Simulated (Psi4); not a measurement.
**CSeO (SMILES O=C=[Se]): BLYP/def2-TZVP**

What is the vertical ionisation energy of CSeO at BLYP/def2-TZVP? 

Program for the calculation: Psi4 1.11.

**Measured values to compare with.**

From NIST CCCBDB, for the gas: dipole moment 0.75 D.

How close the calculation comes is told below.

### Step 1. Starting point

CSeO has 3 atoms, charge 0, and is taken as a singlet. As SMILES, `O=C=[Se]`. The coordinates come from a PBE0-D4/def2-TZVP relaxation.

Bond lengths: O1–C2 1.149 Å, C2–Se3 1.707 Å. Angles: O1–C2–Se3 180.0°.

### Step 2. Energy and gradient at BLYP/def2-TZVP

The input, cose.xyz:

```xyz
3
COSe
O     -0.819960     0.994920    -0.346520
C     -0.114120     0.138480    -0.048230
Se     0.934090    -1.133390     0.394750
```

The input, calc.py:

```python
import psi4

psi4.set_memory('2200 MB')
psi4.set_num_threads(1)
psi4.core.set_output_file('output.dat', False)

with open('cose.xyz') as f:
    atoms = ''.join(f.readlines()[2:])
mol = psi4.geometry('0 1\n' + atoms + 'symmetry c1\nno_reorient\nno_com')

psi4.set_options({
    'basis': 'def2-TZVP',
    'reference': 'rks',
    'puream': True,
    'e_convergence': 1e-09,
    'd_convergence': 1e-08,
    'scf_type': 'pk',
    'dft_radial_points': 99,
    'dft_spherical_points': 590,
})

e_tot, wfn = psi4.gradient("blyp", return_wfn=True)
print('gradient / Eh bohr^-1')
print(e_tot.np.round(6))
print(f'energy = {wfn.energy():.10f} Eh')
```

The run is started by

```
$ python calc.py
```

output.dat:

```text
[...]
  Running in c1 symmetry.
[...]
  Nuclear repulsion =  135.757233553286937
[...]
  Multiplicity = 1
[...]
  Nalpha       = 24
  Nbeta        = 24
[...]
    Number of basis functions: 110
[...]
   @RKS iter   1: -2514.14503211901683   -1.67864e+00   2.03872e-02 ADIIS/DIIS
[...]
   @RKS iter  12: -2514.97485061344833   -7.27596e-12   7.64897e-10 DIIS
[...]
    Orbital Energies [Eh]
    ---------------------
    Doubly Occupied:
       1A   -452.253518     2A    -57.456680     3A    -51.617129
       4A    -51.614355     5A    -51.614355     6A    -18.858482
       7A    -10.053617     8A     -7.557212     9A     -5.554687
      10A     -5.545039    11A     -5.545039    12A     -1.998060
      13A     -1.994008    14A     -1.994008    15A     -1.986641
      16A     -1.986641    17A     -1.049129    18A     -0.708661
      19A     -0.490529    20A     -0.424155    21A     -0.424155
      22A     -0.412727    23A     -0.248471    24A     -0.248471
[...]
  @RKS Final Energy: -2514.97485061344833
   => Energetics <=
    Nuclear Repulsion Energy =            135.7572335532869374
    One-Electron Energy =               -3766.9201516897392139
    Two-Electron Energy =                1217.3167898962030904
    DFT Exchange-Correlation Energy =    -101.1287223731987979
    Empirical Dispersion Energy =           0.0000000000000000
    VV10 Nonlocal Energy =                  0.0000000000000000
    Total Energy =                      -2514.9748506134483250
[...]
 Multipole Moments:
 ------------------------------------------------------------------------------------
     Multipole            Electronic (a.u.)      Nuclear  (a.u.)        Total (a.u.)
 ------------------------------------------------------------------------------------
 L = 1.  Multiply by 2.5417464519 to convert [e a0] to [Debye]
 Dipole X            :        -46.1362042           46.3259935            0.1897893
 Dipole Y            :         55.9796572          -56.2099414           -0.2302842
 Dipole Z            :        -19.4972813           19.5774871            0.0802058
 Magnitude           :                                                    0.3090044
[...]
  -Total Gradient:
     Atom            X                  Y                   Z
    ------   -----------------  -----------------  -----------------
       1        0.023490967501    -0.028503450802     0.009927471205
       2       -0.013494967439     0.016374830464    -0.005703181665
       3       -0.009997189506     0.012130063711    -0.004224792242
[...]
```

On the terminal:

```text
gradient / Eh bohr^-1
[[ 0.023491 -0.028503  0.009927]
 [-0.013495  0.016375 -0.005703]
 [-0.009997  0.01213  -0.004225]]
energy = -2514.9748506134 Eh
```

Run time: 14 s. Hardware: 1 thread of Intel Xeon 6975P-C (Granite Rapids), shared host; peak memory 0.94 GiB.

### Step 3. The doublet cation: a single-point energy at UBLYP/def2-TZVP

The input, input.dat:

```
memory 2200 MB

molecule {
  1 2
  O     -0.819960     0.994920    -0.346520
  C     -0.114120     0.138480    -0.048230
  Se     0.934090    -1.133390     0.394750
  symmetry c1
  no_reorient
  no_com
}

set globals {
  basis                def2-TZVP
  reference            uks
  puream               true
  e_convergence        1e-09
  d_convergence        1e-08
  scf_type             pk
  dft_radial_points    99
  dft_spherical_points 590
  maxiter              100
}

energy_value, wavefunction = energy("blyp", return_wfn=True)
```

The run is started by

```
$ psi4 input.dat output.dat -n 1
```

output.dat:

```text
[...]
  Running in c1 symmetry.
[...]
  Nuclear repulsion =  135.757233553286937
[...]
  Multiplicity = 2
[...]
  Nalpha       = 24
  Nbeta        = 23
[...]
    Number of basis functions: 110
[...]
   @UKS iter   1: -2513.92954897729305   -1.46316e+00   1.93063e-02 DIIS/ADIIS
[...]
   @UKS iter  14: -2514.59332658777475    9.09495e-13   4.76879e-09 DIIS
[...]
   @S^2 Observed:                7.533682489E-01
[...]
    Orbital Energies [Eh]
    ---------------------
    Alpha Occupied:
       1A   -452.581928     2A    -57.782564     3A    -51.944307
       4A    -51.942340     5A    -51.938720     6A    -19.150407
       7A    -10.331499     8A     -7.882845     9A     -5.880050
      10A     -5.877104    11A     -5.864685    12A     -2.325395
      13A     -2.324434    14A     -2.314850    15A     -2.312529
      16A     -2.310566    17A     -1.323675    18A     -1.018292
      19A     -0.759760    20A     -0.700904    21A     -0.697811
      22A     -0.688053    23A     -0.559623    24A     -0.528688
    Alpha Virtual:
      25A     -0.348037    26A     -0.332909    27A     -0.280345
[...]
  @UKS Final Energy: -2514.59332658777475
   => Energetics <=
    Nuclear Repulsion Energy =            135.7572335532869374
    One-Electron Energy =               -3752.2256377089265698
    Two-Electron Energy =                1202.6971445168885566
    DFT Exchange-Correlation Energy =    -100.8220669490238919
    Empirical Dispersion Energy =           0.0000000000000000
    VV10 Nonlocal Energy =                  0.0000000000000000
    Total Energy =                      -2514.5933265877747544
[...]
 Multipole Moments:
 ------------------------------------------------------------------------------------
     Multipole            Electronic (a.u.)      Nuclear  (a.u.)        Total (a.u.)
 ------------------------------------------------------------------------------------
 L = 1.  Multiply by 2.5417464519 to convert [e a0] to [Debye]
 Dipole X            :        -45.2614795           46.3259935            1.0645139
 Dipole Y            :         54.9183071          -56.2099414           -1.2916343
 Dipole Z            :        -19.1276207           19.5774871            0.4498664
 Magnitude           :                                                    1.7331731
[...]
```

Wall time 12 s (1 thread of Intel Xeon 6975P-C (Granite Rapids), shared host); peak memory 0.95 GiB.

### Step 4. Summary of results

At BLYP/def2-TZVP:

```
                                          quantity           value
                        singlet CSeO: total energy  -2514.97485 Eh
                       singlet CSeO: dipole moment          0.79 D
                         singlet CSeO: HOMO energy        -6.76 eV
                         singlet CSeO: LUMO energy        -1.82 eV
                       singlet CSeO: HOMO–LUMO gap         4.94 eV
            singlet CSeO: largest force on an atom      1.967 eV/Å
                      doublet cation: total energy  -2514.59333 Eh
doublet cation: HOMO energy (highest over α and β)       -14.14 eV
 doublet cation: LUMO energy (lowest over α and β)       -14.03 eV
                              doublet cation: ⟨S²⟩           0.753
vertical ionisation energy (to the doublet cation)       10.382 eV
```

In words: The vertical ionisation energy comes to 10.38 eV (1002 kJ/mol). The largest force (singlet CSeO) is 1.97 eV/Å: the shape isn't a stationary point for this species at this level. The negative HOMO energy of the first species, 6.76 eV, lies 3.62 eV below that difference. At BLYP/def2-TZVP: Experiment gives 0.75 D for the dipole moment (NIST CCCBDB), so the computed value is 0.04 D (5 %) too high.
